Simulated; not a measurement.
# Pt on Pt (111)

This session takes Pt and sets out to compare the adsorption sites of Pt.

Method: DFT PBE+D3(BJ), scalar-relativistic, plane waves, PAW.

2 further runs of the same task are left out: 2 set aside as unsound or not needed.

## Step 1: The system as given

Symmetry: P3m1, No. 156, trigonal system. The conventional cell has a = 2.778 Å, b = 2.778 Å, c = 23.805 Å, α = 90.00°, β = 90.00°, γ = 120.00°. Pt (site symmetry 3m) is surrounded by 9 Pt at 2.78 Å. Around Pt (site symmetry 3m) lie 12 Pt at 2.77 to 2.78 Å. Around Pt (site symmetry 3m) lie 12 Pt at 2.77 to 2.80 Å. Pt (site symmetry 3m) has 9 Pt at 2.78 to 2.80 Å as nearest neighbours.

Coordinates:

```xyz
16
Lattice="5.5559 0.0000 0.0000 -2.7779 4.8115 0.0000 0.0000 0.0000 23.8045" Properties=species:S:1:pos:R:3 pbc="T T T"
Pt    1.3890    0.8019    8.5000
Pt    0.0000    3.2077    8.5000
Pt    4.1669    0.8019    8.5000
Pt    2.7779    3.2077    8.5000
Pt    2.7779    1.6038   10.7682
Pt    1.3890    4.0096   10.7682
Pt    0.0000    1.6038   10.7682
Pt   -1.3890    4.0096   10.7682
Pt   -1.3890    2.4058   13.0210
Pt    0.0000    0.0000   13.0210
Pt    1.3890    2.4058   13.0210
Pt    2.7779    0.0000   13.0210
Pt    0.0000    3.2077   15.3151
Pt    1.3890    0.8019   15.3151
Pt    2.7779    3.2077   15.3151
Pt    4.1669    0.8019   15.3151
```

Miller indices refer to the conventional cell of the relaxed bulk, Fm-3m (No. 225): a = 3.929 Å, b = 3.929 Å, c = 3.929 Å, α = 90.00°, β = 90.00°, γ = 90.00°.

It is a (111) slab, 6.8 Å thick as cut, with 17 Å of vacuum, in a 2×2 surface cell; its outer planes are Pt (top) and Pt (bottom). An earlier relaxation, lower half held, gave -200372.7477 eV, work function 5.70 eV.

## Step 2: Pt put at a top (Pt) site

input.yaml reads:

```yaml
crystal:
  lattice:
    - [5.5558884584, 0.0, 0.0]
    - [-2.7779442292, 4.8115405456, 0.0]
    - [0.0, 0.0, 25.8045458955]
  atoms:
    - { symbol: Pt, position: [0.3333333333, 0.1666666667, 0.329399325] }
    - { symbol: Pt, position: [0.3333333333, 0.6666666667, 0.329399325] }
    - { symbol: Pt, position: [0.8333333333, 0.1666666667, 0.329399325] }
    - { symbol: Pt, position: [0.8333333333, 0.6666666667, 0.329399325] }
    - { symbol: Pt, position: [0.6666666667, 0.3333333333, 0.4172978672] }
    - { symbol: Pt, position: [0.6666666667, 0.8333333333, 0.4172978672] }
    - { symbol: Pt, position: [0.1666666667, 0.3333333333, 0.4172978672] }
    - { symbol: Pt, position: [0.1666666667, 0.8333333333, 0.4172978672] }
    - { symbol: Pt, position: [0.0, 0.5, 0.5046029064] }
    - { symbol: Pt, position: [0.0, 0.0, 0.5046029064] }
    - { symbol: Pt, position: [0.5, 0.5, 0.5046029064] }
    - { symbol: Pt, position: [0.5, 0.0, 0.5046029064] }
    - { symbol: Pt, position: [0.3333333333, 0.6666666667, 0.5935036426] }
    - { symbol: Pt, position: [0.3333333333, 0.1666666667, 0.5935036426] }
    - { symbol: Pt, position: [0.8333333333, 0.6666666667, 0.5935036426] }
    - { symbol: Pt, position: [0.8333333333, 0.1666666667, 0.5935036426] }
    - { symbol: Pt, position: [0.3333333333, 0.6666666667, 0.6989114266] }
basis:
  ecutwfc: 420
kpoints:
  mp_grid: { grid: [6, 6, 1] }
hamiltonian:
  xc: pbe
  dispersion: d3bj
scf:
  occupations: { method: gaussian, width: 0.1 }
output:
  forces: true
  eigenvalues: true
  write_density: true
  write_potential: true
  elf: true
  volumetric_format: npy
relax:
  adjacent_minimum: "off"
  f_tol: 0.03
  max_steps: 70
  constraints: [{ sites: [0, 1, 2, 3, 4, 5, 6, 7] }]
efield:
  axis: 3
  dipole_correction: true
```

Run with:

```sh
$ dft run input.yaml --threads 4 --pin off --max-ram 10240MiB --backend cpu --events-out ev --progress --plain --runs-dir out
```

The program printed:

```text
Warning: RAYON_NUM_THREADS=4 ignored (pool sized by the plan → 4); use --threads N
Engine: dft, aarch64-unknown-linux-gnu
Pseudopotentials: kind: paw
Pseudopotential: Pt, paw, valence charge 18, recommended cutoff 420 eV (normal), Pt.paw
Functional definition: PBE
  parameter kappa = 0.804
  parameter beta = 0.06672455060314922
  exchange = pbe_x(kappa = kappa, mu = beta*pi^2/3)
  correlation = pbe_c(beta = beta)
Crystal: 17 atoms, lattice volume = 689.817 Å³
Basis set: ecut = 420 eV, 13539 PW (Γ), exchange–correlation on 80×80×360 points (8 copies of the dense FFT grid, shifted against one another)
Bands: 184, of which v1, the nominal top of the filled ones, is band 153 counted from 1 (152 counted from 0)
Symmetry: 6 space group operations
Space group: P3m1 (ITA 156), of the structure as read, at distance tolerance 8.8e-5 Å
k-points: 7 of 36 (time reversal used)
Non-local potential: Pt, projectors of the file, l = 0: 3, l = 1: 2, l = 2: 2, l = 3: 1
PAW form: soft (Blöchl's): semilocal exchange-correlation on the pseudo side does not see the compensation charge
PAW one-centre angular grid: Pt, 590 points (default); XC on 64 Gauss nodes
Initial density: superposition of atomic densities (neutral atoms: chi_scale 0, normalization atom), corrected by the library's trained network
Initial wavefunctions: pseudopotential atomic-orbital guess
Functional: x = pbe(κ = 0.804, μ = 0.2195149727645171), c = pbe(β = 0.06672455060314922)
SCF iter   1: F=—  HF=-212893.127136 eV  |F-HF|=—  |Δ(HF+E_count)|=         —  Δρ=1.02e-2  dr2=4.79e0  ethr=1.77e-3  p=0.063 e·Å  D=1.64e-2 V/Å  ΔV_dip=-0.42 eV  dr2_dipole=1.39e-3  V_vac-E_F(+/−)=4.79/5.21 eV  ⟨swp⟩=7.4  Hψ=5318  notcnv=0  defer=61
efield: sawtooth ramp at fractional position 0.9642 (placed from the atoms, in the widest stretch of the axis that holds none; the zero of the levels goes with the place), width 0.1000; the density the first Hamiltonian is built on has a dipole p = 0.063 e·Å; the dipole correction subtracts the counter field D = 1.64e-2 V/Å, which shifts the + side's vacuum level by -0.42 eV against the − side's; the planar-averaged density in the ramp window peaks in size at 2.0e-5 e/Å³
preconditioner: auto → LDOS  [metal: Δε(μ)=0.011 eV  Ē_g=7.000 eV  σ=0.100 eV  W_gap=0.06  n_scr=162 (ndim 8)  ℏωp=18.4 eV  f_vac=0.557  D(μ)=29.57/eV (n_scr^D=268)  β→1.0]
SCF iter   2: F=—  HF=-212893.046265 eV  |F-HF|=—  |Δ(HF+E_count)|=   8.09e-2  Δρ=5.84e-3  dr2=1.71e0  ethr=1.56e-3  p=0.100 e·Å  D=2.63e-2 V/Å  ΔV_dip=-0.68 eV  dr2_dipole=8.12e-1  V_vac-E_F(+/−)=4.96/5.64 eV  ⟨swp⟩=1.7  Hψ=1501  notcnv=0  defer=108
SCF iter   3: F=—  HF=-212893.041235 eV  |F-HF|=—  |Δ(HF+E_count)|=   5.03e-3  Δρ=2.54e-3  dr2=3.24e-1  ethr=5.59e-4  p=0.093 e·Å  D=2.45e-2 V/Å  ΔV_dip=-0.63 eV  dr2_dipole=6.63e-4  V_vac-E_F(+/−)=4.97/5.60 eV  ⟨swp⟩=1.7  Hψ=1156  notcnv=0  defer=119
SCF iter   4: F=—  HF=-212893.036631 eV  |F-HF|=—  |Δ(HF+E_count)|=   4.60e-3  Δρ=7.58e-4  dr2=3.15e-2  ethr=1.06e-4  p=0.095 e·Å  D=2.48e-2 V/Å  ΔV_dip=-0.64 eV  dr2_dipole=4.81e-3  V_vac-E_F(+/−)=5.00/5.64 eV  ⟨swp⟩=1.0  Hψ=1150  notcnv=0  defer=119
SCF iter   5: F=—  HF=-212893.035296 eV  |F-HF|=—  |Δ(HF+E_count)|=   1.34e-3  Δρ=4.34e-4  dr2=1.14e-2  ethr=1.03e-5  p=0.098 e·Å  D=2.56e-2 V/Å  ΔV_dip=-0.66 eV  dr2_dipole=5.72e-3  V_vac-E_F(+/−)=5.01/5.67 eV  ⟨swp⟩=1.6  Hψ=1398  notcnv=0  defer=119
SCF iter   6: F=—  HF=-212893.035534 eV  |F-HF|=—  |Δ(HF+E_count)|=   2.38e-4  Δρ=2.12e-4  dr2=1.35e-3  ethr=3.72e-6  p=0.099 e·Å  D=2.59e-2 V/Å  ΔV_dip=-0.67 eV  dr2_dipole=3.43e-4  V_vac-E_F(+/−)=5.01/5.68 eV  ⟨swp⟩=1.3  Hψ=1156  notcnv=0  defer=119
SCF iter   7: F=—  HF=-212893.035510 eV  |F-HF|=—  |Δ(HF+E_count)|=   2.39e-5  Δρ=7.14e-5  dr2=1.53e-4  ethr=4.42e-7  p=0.099 e·Å  D=2.59e-2 V/Å  ΔV_dip=-0.67 eV  dr2_dipole=2.39e-5  V_vac-E_F(+/−)=5.01/5.68 eV  ⟨swp⟩=1.6  Hψ=1425  notcnv=0  defer=116
SCF iter   8: F=—  HF=-212893.035524 eV  |F-HF|=—  |Δ(HF+E_count)|=   1.45e-5  Δρ=3.98e-5  dr2=5.36e-5  ethr=5.01e-8  p=0.099 e·Å  D=2.59e-2 V/Å  ΔV_dip=-0.67 eV  dr2_dipole=1.55e-5  V_vac-E_F(+/−)=5.01/5.68 eV  ⟨swp⟩=2.0  Hψ=1493  notcnv=0  defer=114
SCF iter   9: F=-212893.035526 eV  HF=-212893.035526 eV  |F-HF|=1.24e-7  |Δ(HF+E_count)|=   1.13e-6  Δρ=8.22e-6  dr2=1.17e-6  ethr=7.35e-9  p=0.099 e·Å  D=2.59e-2 V/Å  ΔV_dip=-0.67 eV  dr2_dipole=9.23e-9  V_vac-E_F(+/−)=5.01/5.68 eV  ⟨swp⟩=22.3  Hψ=12418  notcnv=0
SCF 1 converged in 9 iterations: F = -212893.035526 eV  dr2 = 1.17e-6
relax step   1: F+E_penalty+E_count = -212893.03552567 eV  Δ(F+E_penalty+E_count) = +0.000e0 eV  max|allowed force component| = 2.226e0 eV/Å  Δτ_max = 0.0000 Å  (9 SCF iters, dr2 threshold 2.25e-5 eV, accepted)
[... 16 lines left out ...]
relax step   2: F+E_penalty+E_count = -212893.43699197 eV  Δ(F+E_penalty+E_count) = -4.015e-1 eV  max|allowed force component| = 1.350e0 eV/Å  Δτ_max = 0.1946 Å  (11 SCF iters, dr2 threshold 1.00e-4 eV, accepted)
[... 13 lines left out ...]
relax step   3: F+E_penalty+E_count = -212893.54944064 eV  Δ(F+E_penalty+E_count) = -1.124e-1 eV  max|allowed force component| = 1.410e0 eV/Å  Δτ_max = 0.1946 Å  (10 SCF iters, dr2 threshold 1.00e-4 eV, accepted)
[... 13 lines left out ...]
relax step   4: F+E_penalty+E_count = -212893.61378415 eV  Δ(F+E_penalty+E_count) = -6.434e-2 eV  max|allowed force component| = 4.042e-1 eV/Å  Δτ_max = 0.1954 Å  (9 SCF iters, dr2 threshold 1.00e-4 eV, accepted)
[... 11 lines left out ...]
relax step   5: F+E_penalty+E_count = -212893.62654095 eV  Δ(F+E_penalty+E_count) = -1.276e-2 eV  max|allowed force component| = 4.162e-2 eV/Å  Δτ_max = 0.0523 Å  (8 SCF iters, dr2 threshold 1.34e-5 eV, accepted)
[... 12 lines left out ...]
relax step   6: F+E_penalty+E_count = -212893.62681873 eV  Δ(F+E_penalty+E_count) = -2.778e-4 eV  max|allowed force component| = 3.780e-3 eV/Å  Δτ_max = 0.0068 Å  (9 SCF iters, accepted)
WARN: The output density's exchange-correlation potential varies sharply where the density is thin. Do not read a vacuum level from v_tot or v_xc, or from such a field of the output density. On a cell that repeats whose density bears no net charge and no dipole along the vacuum's axis use v_es (v_loc + v_h of the components); under efield.dipole_correction with no amplitude use v_es + v_field, which holds any external_charges[].barrier, or the levels of the report's work_function block, which leave it out; under a non-zero efield.amplitude the vacuum is tilted and has no level; on a cell that repeats and bears such a dipole with no correction it is tilted too, and efield.dipole_correction with no amplitude gives each side of its ramp a level where efield: is served; in a cell that repeats whose density bears a net charge (total_charge, or a fill off its count) it is curved and has none; of a slab under crystal.periodic whose density bears no net charge use v_es, which has a level on each side, short of where the two are joined; of another it falls or rises all the way out and has none; of a slab beside external_charges read slab_vacuum_level instead, which it has where they leave it neutral. The grid or the basis barely resolves most such structure, and the values can differ between equally converged runs; as a rule a tighter scf.convergence.dr2_threshold does not remove it. Where the density itself ripples (under the LDA too) a higher basis.ecutwfc lessens it. The files hold the spikes' plane waves up to the density's cutoff. Files: v_tot_of_output_density and the like, and their columns of v_z.tsv (output.write_potential); v_xc_of_output_density and the like, and their columns of v_comp_z.tsv (output.write_potential_components). Measured: with its Gaussian average of σ = 0.25 Å subtracted twice, the exchange-correlation potential is over 0.1 eV at 137 of the grid points where the equally averaged density (valence and model cores) is under 1e-3 e/Å³, and 0.185 eV at the most among them, at an averaged density of 9.9e-4 e/Å³. The input density's (outcome.potential() and, of a run that writes arrays, v_tot and v_xc) is over 0.1 eV, so measured, at 153 points of its own thin density, 0.186 eV at the most. See output.write_potential in the manual, Limitations
SCF converged after 9 iterations
Free energy (F): -212893.626819 eV
Harris-Foulkes:  -212893.626819 eV  (|F-HF|=4.05e-8)
Internal energy: -212893.436493 eV  (E = F + TS)
E sigma→0 (E₀):  -212893.531656 eV
Entropy (-TS):   -0.190325 eV (-11.196 meV/atom)
Fermi energy:    5.321419 eV
Dipole field:    D = 0.033041 V/Å  (p = 0.125958 e·Å, saw-weighted, corrected)
Work function:   Φ+ = 4.8346 eV   Φ− = 5.6872 eV
Levels:          The Fermi level and band energies are counted from a zero that moves with the ramp; work functions are not
--- Per-component energies (eV) ---
  E_band       = -7593.230389
  E_kinetic    = 10829.020343
  E_local      = -554920.949460  (includes V_loc(G=0)·N_el)
  E_nonlocal   = 3403.636906
  E_hartree    = 271562.182728
  E_xc         = -4439.044660
  E_vxc        = -5132.341288  (∫ρ·V_xc dr)
  E_paw        = -160719.879200  (= ΣΔE_a)
  E_vpaw       = -4907.403064  (= ΣTr[D̂ρ^β])
  E_aug_tail   = 0.003425  (compensation charges beyond the density's cutoff)
  E_efield     = 0.002081  (sawtooth field / dipole correction)
  E_vefield    = 10.430665  (∫n·V_field dr)
  E_ewald      = 221401.393555
  E_disp       = -9.802212  (pairwise vdW)
  E_smearing   = -0.190325  (= −TS)
  E_closure    = -0.000000  (closes the sum)
  Σ components = -212893.626819   (vs F -212893.626819, Δ=0.00e0)
--- Forces (eV/Å), atoms counted from 1 ---
  atom   1  Pt    -0.01437645    -0.00830025    -0.23456551
  atom   2  Pt     0.00000000    -0.00000000    -0.24794186
  atom   3  Pt     0.01437645    -0.00830025    -0.23456551
  atom   4  Pt     0.00000000     0.01660050    -0.23456551
  atom   5  Pt    -0.00000000    -0.00000000     0.16845099
  atom   6  Pt     0.05434077     0.03137366     0.25715377
  atom   7  Pt     0.00000000    -0.06274732     0.25715377
  atom   8  Pt    -0.05434077     0.03137366     0.25715377
  atom   9  Pt    -0.00162616    -0.00093887     0.00169202
  atom  10  Pt     0.00000000    -0.00000000     0.00271464
  atom  11  Pt     0.00162616    -0.00093887     0.00169202
  atom  12  Pt     0.00000000     0.00187773     0.00169202
  atom  13  Pt    -0.00000000     0.00000000    -0.00075716
  atom  14  Pt     0.00013123     0.00007577     0.00027165
  atom  15  Pt     0.00000000    -0.00015153     0.00027165
  atom  16  Pt    -0.00013123     0.00007577     0.00027165
  atom  17  Pt     0.00000000    -0.00000000     0.00378037
  max |Σ_I F_I| component: 9.73e-5 eV/Å
--- Band table (eV; the first three rows and the last of 7) ---
  k-point 0: bands = ["-93.5548", "-93.2153", "-93.1971", "-93.1971", "-93.1815", "-93.1299", "-93.1154", "-93.1154", "-93.0329", "-92.6630", "-92.6450", "-92.6450", "-92.6111", "-92.5845", "-92.5683", "-92.5683", "-91.1514", "-47.9704", "-47.7397", "-47.7397", "-47.6496", "-47.5960", "-47.5960", "-47.5720", "-47.5682", "-47.5682", "-47.5238", "-47.4155", "-47.4155", "-47.3969", "-47.3450", "-47.3450", "-47.3357", "-47.3294", "-47.3210", "-47.3210", "-47.2810", "-47.2810", "-47.2583", "-47.2124", "-47.2068", "-47.2068", "-47.1738", "-47.1738", "-47.1510", "-47.1234", "-47.1234", "-47.0348", "-46.9613", "-46.9613", "-46.8882", "-46.8882", "-46.8850", "-46.8413", "-46.7959", "-46.7959", "-46.7349", "-46.7349", "-46.6671", "-46.6393", "-46.6393", "-46.6140", "-46.6060", "-46.5871", "-46.5871", "-45.8077", "-45.2469", "-45.2469", "-4.3063", "-2.9886", "-1.8746", "-1.7654", "-1.6320", "-1.5125", "-1.5125", "-1.4014", "-1.4014", "-1.3445", "-0.9784", "-0.8867", "-0.8867", "-0.6748", "-0.6748", "-0.5802", "-0.5509", "-0.5509", "-0.4816", "0.1412", "0.1412", "0.2013", "0.9228", "1.1111", "1.1111", "1.3936", "1.4255", "1.4395", "1.4395", "1.4875", "1.6323", "1.6323", "1.7201", "1.7201", "1.7851", "1.9300", "1.9300", "1.9573", "2.1688", "2.1688", "2.2914", "2.2914", "2.4827", "2.4827", "2.5036", "2.8311", "2.8311", "2.9292", "3.1255", "3.1255", "3.1727", "3.5949", "3.7154", "3.7154", "3.7344", "3.7344", "3.8442", "4.0928", "4.0928", "4.3367", "4.3367", "4.3412", "4.4892", "4.4892", "4.7618", "4.7618", "4.8290", "4.8718", "4.8718", "5.1439", "5.1615", "5.1615", "5.2611", "5.2611", "5.2808", "5.3357", "5.3357", "5.3927", "5.4065", "5.4065", "5.5509", "5.5520", "5.5520", "5.5937", "5.7073", "5.7073", "5.9063", "5.9218", "5.9218", "5.9681", "6.3296", "6.3296", "6.3438", "7.4398", "7.6794", "7.7138", "7.7138", "7.9700", "8.0584", "8.0584", "8.3548", "8.3806", "8.3806", "10.0138", "10.6163", "10.9225", "11.2744", "11.2744", "11.3602", "11.3987", "11.3987", "11.5294", "11.7768", "11.8549", "11.8549", "12.5551"]
[... 3 lines left out ...]
--- Relaxed structure (6 steps of the walk, 6 accepted, 0 SCFs on fresh bases) ---
  F+E_penalty+E_count = -212893.62681873 eV   max|allowed force component| = 3.780e-3 eV/Å
  atoms:
    - { symbol: Pt, position: [0.33333333333333326, 0.1666666666666667, 0.329399325] }
    - { symbol: Pt, position: [0.33333333333333326, 0.6666666666666667, 0.329399325] }
    - { symbol: Pt, position: [0.8333333333333334, 0.1666666666666667, 0.329399325] }
    - { symbol: Pt, position: [0.8333333333333334, 0.6666666666666667, 0.329399325] }
    - { symbol: Pt, position: [0.6666666666666667, 0.33333333333333337, 0.4172978672] }
    - { symbol: Pt, position: [0.6666666666666667, 0.8333333333333334, 0.4172978672] }
    - { symbol: Pt, position: [0.16666666666666666, 0.3333333333333333, 0.4172978672] }
    - { symbol: Pt, position: [0.16666666666666663, 0.8333333333333334, 0.4172978672] }
    - { symbol: Pt, position: [-0.0037392914132695076, 0.4981303542933654, 0.5043554612179216] }
    - { symbol: Pt, position: [-3.04767104776571e-17, 4.5266878798385586e-17, 0.5063090336195946] }
    - { symbol: Pt, position: [0.5018696457066347, 0.4981303542933654, 0.5043554612179216] }
    - { symbol: Pt, position: [0.5018696457066347, 0.0037392914132695593, 0.5043554612179216] }
    - { symbol: Pt, position: [0.33333333333333326, 0.6666666666666667, 0.5863769402198162] }
    - { symbol: Pt, position: [0.33400156792461877, 0.16700078396230947, 0.5963743233466425] }
    - { symbol: Pt, position: [0.8329992160376907, 0.6659984320753813, 0.5963743233466425] }
    - { symbol: Pt, position: [0.8329992160376904, 0.16700078396230947, 0.5963743233466425] }
    - { symbol: Pt, position: [0.33333333333333326, 0.6666666666666667, 0.6795917658650042] }
```

It took 3.1 min on 4 threads of Arm Neoverse V2, shared host; peak memory 2.7 GiB.

Step by step:

```csv
step,E - E(step 1) (eV/cell),largest force component (eV/Å)
1,0.0000,2.2259
2,-0.4015,1.3502
3,-0.5139,1.4096
4,-0.5783,0.4042
5,-0.5910,0.0416
6,-0.5913,0.0038
```

Step 1 is the start.

The cell repeats along c, and a dipole correction in the vacuum removes the field between the copies.

Atoms 1, 2, 3, 4, 5, 6, 7, 8, counted from 1, stay fixed.

From the log: work function 4.83 eV (top face), 5.69 eV (bottom face); dipole along +c 0.126 e·Å per cell.

Density in a lattice plane of the grid's cell (edges 5.56 and 25.80 Å, at 0.666 of the third edge), which holds Pt.

Ten even steps from ' ' (0.00 e/Å³) to '@' (11.41 e/Å³):
```
            
            
            
            
            
    ++      
    ::      
    ##  ..@@
            
..    ..    
            
            
    ++    ++
    ::    ::
            
            
            
            
            
            
```
Columns run along the first of these edges and rows up along the second, over one cell in 6 and 20 even steps from the bottom left corner. Atoms in the plane (fractional): Pt at (0.33, 0.33), Pt at (0.83, 0.33), Pt at (0.33, 0.59), Pt at (0.83, 0.60), Pt at (0.33, 0.68).

ELF in the same plane.

Ten even steps from ' ' (0.00) to '@' (0.67):
```
            
            
            
            
            
::++@@++::  
::==**==::--
++++@@==++@@
--======----
++++--++++--
----::----::
====--====--
====@@====@@
====##====##
    ..    ..
            
            
            
            
            
```
Columns run along the first of these edges and rows up along the second, over one cell in 6 and 20 even steps from the bottom left corner. Atoms in the plane (fractional): Pt at (0.33, 0.33), Pt at (0.83, 0.33), Pt at (0.33, 0.59), Pt at (0.83, 0.60), Pt at (0.33, 0.68).

Both are smooth fields of the valence electrons: close to the nuclei they are not physical.

[end of part 1 of 4]
